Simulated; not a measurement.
# Sc⁺ in [Ar] 3d1 4s1: an all-electron calculation

What are the levels of the scandium ion Sc+, how large are its shells, and how does its energy divide?

Method: non-relativistic Kohn-Sham, revTPSS, spin-polarised, spherical densities, point nucleus; open shells are filled with parallel spins first. Code: a radial shooting solver on a logarithmic mesh, Libxc functionals.

### 1 Starting point

```
element       : scandium (Z = 21)
charge        : +1
electrons     : 20
configuration : [Ar] 3d1 4s1
```

The outer shells:

Sc⁺
```
[Ar] core
3d [↑ ][  ][  ][  ][  ]
4s [↑ ]
```

### 2 The run

Input:

```text
Z 21
configuration [Ar] 3d1 4s1
relativity non-relativistic
functional revtpss,revtpss
spin polarised
nucleus point
```

Q: Predict the outcome of this run.

The runs gave:

```
                        quantity                   value
                    total energy      -760.14157 hartree
exchange-correlation share of it                  5.07 %
                            −T/E                  0.9990
          highest occupied level       4s up, -10.105 eV
    most extended occupied level  4s up, <r> = 3.35 bohr
 radius at density 0.001 e/bohr³               4.27 bohr
    maxima of the radial density                       3
         ionisation energy, NIST        12.800 (exp.) eV
```

The radial density shows 3 maxima for 4 occupied principal shells; where shells overlap, one shows as a shoulder or not at all. The ratio −T/E is 0.9990; for a non-relativistic Coulomb system it is 1 up to the kinetic part of correlation. The top level binds by 10.105 eV, 79 % of the NIST ionisation energy of 12.800 eV; the potential of a semilocal functional falls off too fast, so its top eigenvalue is too shallow. Open shells are spherical and high-spin; term and fine-structure splittings are not resolved.

**Sources of the measured values.**

NIST reports: ionisation energy of Sc⁺ 12.7998 eV.

Timing: the run behind this took 0.19 s of wall time on one thread (processor not recorded).
